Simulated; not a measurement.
# Co3Ge2: response to strain, displacements and fields, part 2 of 3

This session takes Co3Ge2 and sets out to tighten the relaxation for response calculations, compute the phonons at Γ and, if it has a gap, its response to an electric field, read the electric field gradients at the nuclei and get the elastic tensor.

DFT PBEsol, scalar-relativistic, plane waves, PAW. Earlier steps stand in the parts before.

## 3. Zone-centre modes

The input, input.yaml:

```yaml
crystal:
  lattice:
    - [3.8713792534, 0.0, 0.0]
    - [-1.9356896267, 3.3527127811, 0.0]
    - [0.0, 0.0, 4.8015256149]
  atoms:
    - { symbol: Co, position: [0.6666666667, 0.3333333333, 0.2428296102], spin: 0.85 }
    - { symbol: Co, position: [0.6666666667, 0.3333333333, 0.7571703898], spin: 0.85 }
    - { symbol: Co, position: [0.0, 0.0, 0.5], spin: 0.43 }
    - { symbol: Ge, position: [0.0, 0.0, 0.0] }
    - { symbol: Ge, position: [0.3333333333, 0.6666666667, 0.5] }
basis:
  ecutwfc: 420
kpoints:
  mp_grid: { grid: [12, 12, 8] }
hamiltonian:
  xc: pbesol
scf:
  occupations: { method: gaussian, width: 0.2 }
output:
  eigenvalues: true
  populations: true
magnetization:
  spin_polarized: true
phonons:
  method: dfpt
  eigenvectors: true
```

Started as:

```bash
$ dft run input.yaml --threads 2 --pin off --max-ram 6144MiB --backend cpu --events-out ev --progress --plain --runs-dir out
```

Log:

```text
Warning: RAYON_NUM_THREADS=2 ignored (pool sized by the plan → 2); use --threads N
Engine: dft, x86_64-unknown-linux-gnu
Pseudopotentials: kind: paw
Pseudopotential: Co, paw, valence charge 17, recommended cutoff 420 eV (normal), Co.paw
Pseudopotential: Ge, paw, valence charge 14, recommended cutoff 420 eV (normal), Ge.paw
Functional definition: PBEsol
  exchange = pbesol_x
  correlation = pbesol_c
Crystal: 5 atoms, lattice volume = 62.322 Å³
Basis set: ecut = 420 eV, 1229 PW (Γ), exchange–correlation on 54×54×72 points (8 copies of the dense FFT grid, shifted against one another)
Bands: 49, of which v1, the nominal top of the filled ones, is band 40 counted from 1 (39 counted from 0)
Symmetry: 12 space group operations
Space group: P-6m2 (ITA 187), of the structure as read, at distance tolerance 4.0e-5 Å
Magnetic group: BNS 187.209 (UNI 1439), of the structure as read, at distance tolerance 4.0e-5 Å
k-points: 95 of 1152 (time reversal used)
Non-local potential: Co, projectors of the file, l = 0: 3, l = 1: 2, l = 2: 3, l = 3: 1
Non-local potential: Ge, projectors of the file, l = 0: 2, l = 1: 2, l = 2: 3, l = 3: 1
PAW form: soft (Blöchl's): semilocal exchange-correlation on the pseudo side does not see the compensation charge
PAW frozen core: Co, regenerated for the run's functional, and the local potential with it (the file was generated under x = pbe(κ = 0.804, μ = 0.2195149727645171), c = pbe(β = 0.06672455060314922))
PAW frozen core: Ge, regenerated for the run's functional, and the local potential with it (the file was generated under x = pbe(κ = 0.804, μ = 0.2195149727645171), c = pbe(β = 0.06672455060314922))
PAW one-centre angular grid: Co, 590 points (default); XC on 64 Gauss nodes
PAW one-centre angular grid: Ge, 590 points (default); XC on 64 Gauss nodes
Initial density: superposition of atomic densities (chi_scale 0.1, normalization cell)
Starting moments: Σ|m| = 2.13 μB on 3 of 5 sites
Initial wavefunctions: pseudopotential atomic-orbital guess
Functional: x = pbesol(κ = 0.804, μ = 0.12345679012345678), c = pbesol(β = 0.046)
SCF 1 converged in 16 iterations: F = -23786.808884 eV  dr2 = 2.33e-8
a single point of the input's cell can leave the moments in the input for a lower state (scf.lower_state_search): this run first made a single point of its cell. This run's own SCFs start from the density of the state that the single point found, with the moments in the input. The single point stayed on the moments in the input.
k-points: 320 of 1152 (irreducible under 2 space group operations, time reversal used)
Initial density: read from a saved state, or passed on in memory by an earlier SCF of this step, an earlier step, the calling program or the single point that the run made first
Stability of the state it starts from, as read at its close in the collinear treatment: not read negative (Ritz values of 1 − χ₀K, real part plus size of imaginary part, from 0.51 to 0.85, by its mixing steps under the symmetry group of the SCF that read it); its run was given moments
Starting moments: Σ|m| = 2.13 μB on 3 of 5 sites; this step starts from the density that it was given
iter 1 solved again at ethr=1.17e-7 eV; its pass at ethr=3.10e-3 eV (dr2=9.21e-5 eV) is discarded
SCF iter   1: F=—  HF=-23786.808883 eV  |F-HF|=—  |Δ(HF+E_count)|=         —  Δρ=1.52e-6 (↑1.52e-6 ↓1.17e-6)  dr2=2.66e-9  dr2_m=9.34e-11  M=1.826 μB ∫|m|=2.117 μB  β_m=0.65  ethr=1.17e-7  ⟨swp⟩=4.2  Hψ=190368  notcnv=0
eigensolver tolerance schedule: the retry pair's looser diagonalisation over-reported the residual by 34571.21 of it (diagonalisation noise at an unbounded share of the residual, at the tolerance the schedule requests for it); recorded, not acted on — ethr = c·dr2/N_el stays at c = 1.0e-1
preconditioner: auto → Kerker (q_TF=auto, 2.438 Å⁻¹)  [metal: Δε(μ)=0.002 eV  Ē_g=15.407 eV  σ=0.200 eV  W_gap=0.01  n_scr=20 (ndim 8)  ℏωp=34.9 eV  f_vac=0.012  D(μ)=4.81/eV (n_scr^D=52)]
spin=Collinear: Kerker preconditioning applied to the charge; magnetization (m = ρ↑ − ρ↓) channel mixes plain (no charge-response kernel on spin).
SCF iter   2: F=—  HF=-23786.808884 eV  |F-HF|=—  |Δ(HF+E_count)|=   1.45e-6  Δρ=1.44e-6 (↑1.04e-6 ↓1.44e-6)  dr2=1.86e-9  dr2_m=7.45e-11  M=1.826 μB ∫|m|=2.117 μB  β_m=0.37  ethr=3.37e-12  ⟨swp⟩=3.4  Hψ=75430  notcnv=0
SCF iter   3: F=—  HF=-23786.808884 eV  |F-HF|=—  |Δ(HF+E_count)|=  2.84e-10  Δρ=7.31e-7 (↑2.78e-7 ↓7.31e-7)  dr2=3.50e-10  dr2_m=1.03e-10  M=1.826 μB ∫|m|=2.117 μB  β_m=0.69  ethr=2.36e-12  ⟨swp⟩=2.0  Hψ=56145  notcnv=0
SCF iter   4: F=—  HF=-23786.808884 eV  |F-HF|=—  |Δ(HF+E_count)|=  2.47e-10  Δρ=6.29e-7 (↑3.62e-7 ↓6.29e-7)  dr2=2.35e-10  dr2_m=1.04e-10  M=1.826 μB ∫|m|=2.117 μB  β_m=0.84  ethr=1.00e-12  ⟨swp⟩=2.2  Hψ=37862  notcnv=0
SCF iter   5: F=—  HF=-23786.808884 eV  |F-HF|=—  |Δ(HF+E_count)|=  1.89e-10  Δρ=4.62e-7 (↑3.01e-7 ↓4.62e-7)  dr2=2.05e-10  dr2_m=1.94e-11  M=1.826 μB ∫|m|=2.117 μB  β_m=0.76  ethr=1.00e-12  ⟨swp⟩=2.0  Hψ=40203  notcnv=0
SCF iter   6: F=—  HF=-23786.808884 eV  |F-HF|=—  |Δ(HF+E_count)|=  4.37e-11  Δρ=4.03e-7 (↑4.03e-7 ↓1.16e-7)  dr2=4.04e-11  dr2_m=2.64e-11  M=1.826 μB ∫|m|=2.117 μB  β_m=0.77  ethr=1.00e-12  ⟨swp⟩=2.1  Hψ=41949  notcnv=0
SCF iter   7: F=—  HF=-23786.808884 eV  |F-HF|=—  |Δ(HF+E_count)|=  7.28e-12  Δρ=1.55e-7 (↑1.55e-7 ↓9.18e-8)  dr2=1.07e-11  dr2_m=4.59e-12  M=1.826 μB ∫|m|=2.117 μB  β_m=0.80  ethr=1.00e-12  ⟨swp⟩=1.0  Hψ=31360  notcnv=0
SCF iter   8: F=—  HF=-23786.808884 eV  |F-HF|=—  |Δ(HF+E_count)|=    0.00e0  Δρ=7.65e-8 (↑7.65e-8 ↓6.75e-8)  dr2=3.23e-12  dr2_m=1.77e-12  M=1.826 μB ∫|m|=2.117 μB  β_m=0.73  ethr=1.00e-12  ⟨swp⟩=1.0  Hψ=31360  notcnv=0
SCF iter   9: F=—  HF=-23786.808884 eV  |F-HF|=—  |Δ(HF+E_count)|=    0.00e0  Δρ=3.42e-8 (↑2.47e-8 ↓3.42e-8)  dr2=4.33e-13  dr2_m=2.93e-13  M=1.826 μB ∫|m|=2.117 μB  β_m=0.86  ethr=1.00e-12  ⟨swp⟩=1.0  Hψ=31360  notcnv=0
SCF iter  10: F=—  HF=-23786.808884 eV  |F-HF|=—  |Δ(HF+E_count)|=    0.00e0  Δρ=1.94e-8 (↑1.55e-8 ↓1.94e-8)  dr2=5.79e-13  dr2_m=3.00e-15  M=1.826 μB ∫|m|=2.117 μB  β_m=0.73  ethr=1.00e-12  ⟨swp⟩=1.0  Hψ=31360  notcnv=0
SCF iter  11: F=-23786.808884 eV  HF=-23786.808884 eV  |F-HF|=0.00e0  |Δ(HF+E_count)|=    0.00e0  Δρ=4.24e-8 (↑2.17e-8 ↓4.24e-8)  dr2=2.33e-12  dr2_m=7.17e-14  M=1.826 μB ∫|m|=2.117 μB  ethr=1.00e-12  ⟨swp⟩=3.1  Hψ=102450  notcnv=0
SCF 2 converged in 11 iterations: F = -23786.808884 eV  dr2 = 2.33e-12
DFPT response loops at Γ: preconditioner auto → Kerker (q_TF=auto, 2.838 Å⁻¹) (partly filled bands, converged f_vac=0.012); β = 1.00, the filter's whole step (`scf.mixing.beta` (0.30) is not read by the response loops under this deck's `scf.mixing.preconditioner`; to damp them name `kerker` or `kerker_dos`, under which they read `scf.mixing.beta`, and type it under 1.00, their step now; both keys bind the ground state too); Broyden in place of MSR1
the response loops of the zone centre start from zero, take more passes and end by a threshold: the memory limit or budget leaves too little room for the subspace of the ground state's own states beside the solves, or none could be made (phonons.method)
```

Wall time 27 min (2 threads of Intel Xeon Platinum 8375C at 2.90GHz (Ice Lake), shared host).

Time ran out before the run ended; nothing from it is used below.

## 4. Electric field gradients at the nuclei

input.yaml, as its differences from that of step 3:

```diff
@@ -20,8 +20,14 @@
 output:
+  forces: true
+  stress: true
   eigenvalues: true
   populations: true
+  efg: {}
 magnetization:
   spin_polarized: true
-phonons:
-  method: dfpt
-  eigenvectors: true
+checkpoint:
+  read: start.run
+  write: ck
+  compress: false
+  write_wavefunctions: false
+  write_every: 100000
```

Started as:

```bash
$ dft run input.yaml --threads 2 --pin off --max-ram 6144MiB --backend cpu --events-out ev --progress --plain --runs-dir out
```

Log:

```text
Warning: checkpoint.read: spin seed differs: saved d9d5025c17fc…, current 99beb48b9988…; the loaded state replaces the seed-built initial guess (but the starting_ns of a DFT+U solve that opens without the state's occupation matrices), so the run may converge into the producing seed's basin, or, where the symmetry group that follows from this deck's starting moments and starting_ns does not hold the saved magnetisation, lose that magnetisation at its first build. Where atoms have moved since the state was saved, this difference can also decide whether moments are moved with them. A self-consistent run of this deck without the state starts from its starting moments and, under a DFT+U term, its starting_ns
Warning: RAYON_NUM_THREADS=2 ignored (pool sized by the plan → 2); use --threads N
[... 7 set-up lines as earlier in the session ...]
Crystal: 5 atoms, lattice volume = 62.322 Å³
Basis set: ecut = 420 eV, 1229 PW (Γ), exchange–correlation on 54×54×72 points (8 copies of the dense FFT grid, shifted against one another)
Bands: 49, of which v1, the nominal top of the filled ones, is band 40 counted from 1 (39 counted from 0)
[... 2 set-up lines as earlier in the session ...]
Magnetic group: BNS 187.209 (UNI 1439), of the structure as read, at distance tolerance 4.0e-5 Å
k-points: 95 of 1152 (time reversal used)
[... 8 set-up lines as earlier in the session ...]
Starting moments: Σ|m| = 2.13 μB on 3 of 5 sites; this step starts from the density that it was given
[... 2 set-up lines as earlier in the session ...]
iter 1 solved again at ethr=1.67e-7 eV; its pass at ethr=3.10e-3 eV (dr2=1.32e-4 eV) is discarded
SCF iter   1: F=—  HF=-23786.808889 eV  |F-HF|=—  |Δ(HF+E_count)|=         —  Δρ=9.54e-7 (↑5.99e-7 ↓9.54e-7)  dr2=8.39e-10  dr2_m=9.15e-11  M=1.826 μB ∫|m|=2.117 μB  β_m=0.30  ethr=1.67e-7  ⟨swp⟩=3.5  Hψ=52903  notcnv=0
eigensolver tolerance schedule: the retry pair's looser diagonalisation over-reported the residual by 157313.73 of it (diagonalisation noise at an unbounded share of the residual, at the tolerance the schedule requests for it); recorded, not acted on — ethr = c·dr2/N_el stays at c = 1.0e-1
preconditioner: auto → Kerker (q_TF=auto, 2.838 Å⁻¹)  [metal: Δε(μ)=0.002 eV  Ē_g=15.407 eV  σ=0.200 eV  W_gap=0.01  n_scr=22 (ndim 8)  ℏωp=34.9 eV  f_vac=0.012  D(μ)=4.81/eV (n_scr^D=52)]
spin=Collinear: Kerker preconditioning applied to the charge; magnetization (m = ρ↑ − ρ↓) channel mixes plain (no charge-response kernel on spin).
SCF iter   2: F=—  HF=-23786.808884 eV  |F-HF|=—  |Δ(HF+E_count)|=   4.37e-6  Δρ=9.01e-7 (↑6.01e-7 ↓9.01e-7)  dr2=9.55e-10  dr2_m=1.87e-11  M=1.826 μB ∫|m|=2.117 μB  β_m=0.23  ethr=1.06e-12  ⟨swp⟩=6.8  Hψ=38334  notcnv=0
SCF iter   3: F=-23786.808884 eV  HF=-23786.808884 eV  |F-HF|=1.46e-10  |Δ(HF+E_count)|=  8.73e-11  Δρ=3.24e-7 (↑2.89e-7 ↓3.24e-7)  dr2=1.53e-10  dr2_m=1.23e-12  M=1.826 μB ∫|m|=2.117 μB  ethr=1.06e-12  ⟨swp⟩=1.0  Hψ=19562  notcnv=0
SCF 1 converged in 3 iterations: F = -23786.808884 eV  dr2 = 1.53e-10
SCF converged after 3 iterations
Magnetization: 1.8257 μB (40.4129 up, 38.5871 down)
Absolute magnetization: 2.1173 μB (∫|ρ↑−ρ↓|, with the PAW one-centre terms)
Spin contamination: 0.0385 ħ² per cell (⟨S²⟩ above its minimum at these occupations)
Per-site moments (μB) at R_I (Å): [(0.7736144164047938, 0.961910889580973), (0.7736144164047934, 0.961910889580973), (0.389295324777549, 0.9219960148064094), (-0.022995203665194565, 0.990314658073125), (-0.019267828957381876, 0.9219960148064094)]
Free energy (F): -23786.808884 eV
Harris-Foulkes:  -23786.808884 eV  (|F-HF|=1.46e-10)
Internal energy: -23786.712614 eV  (E = F + TS)
E sigma→0 (E₀):  -23786.760749 eV
Entropy (-TS):   -0.096270 eV (-19.254 meV/atom)
Fermi energy:    16.433571 eV
--- Per-component energies (eV) ---
  E_band       = -911.087942
  E_kinetic    = 1596.438873
  E_local      = -13616.045991  (includes V_loc(G=0)·N_el)
  E_nonlocal   = 2220.009768
  E_hartree    = 5870.758508
  E_xc         = -626.777660
  E_vxc        = -747.936439  (∫ρ·V_xc dr)
  E_paw        = -8415.626064  (= ΣΔE_a)
  E_vpaw       = -2105.073303  (= ΣTr[D̂ρ^β])
  E_aug_tail   = 0.000844  (compensation charges beyond the density's cutoff)
  E_ewald      = -10817.872022
  E_core_change = 2.401130  (= ΣΔE_core)
  E_smearing   = -0.096270  (= −TS)
  E_closure    = -0.000000  (closes the sum)
  Σ components = -23786.808884   (vs F -23786.808884, Δ=0.00e0)
--- Forces (eV/Å), atoms counted from 1 ---
  atom   1  Co     0.00000000     0.00000000     0.00007817
  atom   2  Co     0.00000000     0.00000000    -0.00007817
  atom   3  Co     0.00000000     0.00000000     0.00000000
  atom   4  Ge     0.00000000    -0.00000000     0.00000000
  atom   5  Ge     0.00000000     0.00000000     0.00000000
  max |Σ_I F_I| component: 9.25e-17 eV/Å
--- Stress (GPa, compression-positive) ---
       -0.003732       0.000000       0.000000
        0.000000      -0.003732       0.000000
        0.000000       0.000000      -0.007234
  P = ⅓ Tr σ = -0.0049 GPa (-0.049 kbar)
--- PAW observables at the nuclei: V_zz in 10²¹ V/m², potentials from the cell's mean, atoms counted from 1 ---
  atom   1  Co V_zz =    +0.716784   η = 0.0000   by run symmetry: allowed
            electrostatic potential = -3391.433971 V   contact ρ = 114437.656145 e/Å³   contact ρ_s (e/Å³): all electrons -0.733683, valence +1.290490
  atom   2  Co V_zz =    +0.716784   η = 0.0000   by run symmetry: allowed
            electrostatic potential = -3391.433971 V   contact ρ = 114437.656145 e/Å³   contact ρ_s (e/Å³): all electrons -0.733683, valence +1.290490
  atom   3  Co V_zz =    +1.644584   η = 0.0000   by run symmetry: allowed
            electrostatic potential = -3391.454530 V   contact ρ = 114440.282816 e/Å³   contact ρ_s (e/Å³): all electrons -0.627491, valence +0.427468
  atom   4  Ge V_zz =    -4.073878   η = 0.0000   by run symmetry: allowed
            electrostatic potential = -4329.503996 V   contact ρ = 209839.856418 e/Å³   contact ρ_s (e/Å³): all electrons -0.420573, valence -0.408846
  atom   5  Ge V_zz =   +19.160813   η = 0.0000   by run symmetry: allowed
            electrostatic potential = -4329.511948 V   contact ρ = 209842.226387 e/Å³   contact ρ_s (e/Å³): all electrons -0.194105, valence -0.186320
--- Band table (eV; the first three rows and the last of 190) ---
  k-point 0 ↑: bands = ["-78.4679", "-78.4345", "-78.3245", "-42.2729", "-42.0133", "-41.8408", "-41.8408", "-41.7575", "-41.7452", "-41.7452", "-41.7400", "-41.7400", "-8.0826", "-8.0430", "-8.0430", "-7.9823", "-7.9823", "-7.8977", "-7.8752", "-7.8752", "-7.8734", "-7.8734", "3.8630", "8.5808", "10.8028", "11.7509", "11.7509", "12.9582", "13.4821", "13.4821", "13.5764", "13.5764", "14.4227", "14.4227", "15.4599", "15.4599", "15.8327", "16.0164", "16.0164", "17.3122", "18.9711", "18.9711", "19.8950", "20.5570", "20.5570", "21.1107", "22.7199", "23.1865", "23.1865"]
  k-point 1 ↑: bands = ["-78.4668", "-78.4357", "-78.3244", "-42.2638", "-42.0224", "-41.8401", "-41.8401", "-41.7577", "-41.7500", "-41.7500", "-41.7359", "-41.7359", "-8.0825", "-8.0428", "-8.0428", "-7.9826", "-7.9826", "-7.8965", "-7.8753", "-7.8753", "-7.8731", "-7.8731", "3.9586", "8.1269", "11.1833", "11.7815", "11.7815", "13.0533", "13.3352", "13.3352", "13.7063", "13.7063", "14.3804", "14.3804", "15.4887", "15.4887", "15.7817", "15.9782", "15.9782", "17.3466", "19.1037", "19.1037", "20.0372", "20.5797", "20.5797", "20.7013", "23.0317", "23.0317", "23.0324"]
  k-point 2 ↑: bands = ["-78.4635", "-78.4390", "-78.3243", "-42.2385", "-42.0479", "-41.8384", "-41.8384", "-41.7581", "-41.7564", "-41.7564", "-41.7313", "-41.7313", "-8.0822", "-8.0422", "-8.0422", "-7.9834", "-7.9834", "-7.8935", "-7.8751", "-7.8751", "-7.8728", "-7.8728", "4.2390", "7.2638", "11.8103", "11.8650", "11.8650", "13.1347", "13.1347", "13.3227", "13.8620", "13.8620", "14.2889", "14.2889", "15.5475", "15.5475", "15.5858", "15.8834", "15.8834", "17.4623", "19.4591", "19.4591", "20.0103", "20.5189", "20.6363", "20.6363", "22.7042", "22.7042", "23.4446"]
  k-point 94 ↓: bands = ["-77.8559", "-77.5437", "-77.5329", "-41.3726", "-41.3723", "-41.2850", "-41.1811", "-41.0986", "-40.9279", "-40.9209", "-40.9199", "-40.9107", "-8.0796", "-8.0516", "-8.0502", "-7.9961", "-7.9911", "-7.8891", "-7.8838", "-7.8824", "-7.8798", "-7.8796", "7.1620", "7.8359", "10.3053", "11.3093", "11.3529", "11.9228", "13.1652", "14.3124", "14.3525", "14.5099", "14.5764", "14.9215", "15.3576", "15.3651", "15.6887", "16.1720", "16.1974", "16.4084", "16.6959", "16.7759", "17.6769", "22.4121", "23.4850", "24.5554", "25.3108", "25.7128", "26.2181"]
--- Löwdin populations: 5 sites ---
  site symbol       q [e]    m [muB]
     0     Co     16.5526     0.7825
     1     Co     16.5526     0.7825
     2     Co     16.6356     0.3932
     3     Ge     14.3854    -0.0452
     4     Ge     14.3510    -0.0507
  spilling = 0.006618 (of n_electrons = 79.000000)
```

It took 26 s on 2 threads of Intel Xeon Platinum 8375C at 2.90GHz (Ice Lake), shared host; peak memory 0.76 GiB.

One row a distinct site:

| atom | V_zz (10²¹ V/m²) | η |
| --- | --- | --- |
| Co1 | 0.717 | 0.00 |
| Co3 | 1.64 | 0.00 |
| Ge4 | -4.07 | 0.00 |
| Ge5 | 19.16 | 0.00 |

(Part 2 of 3 ends here.)
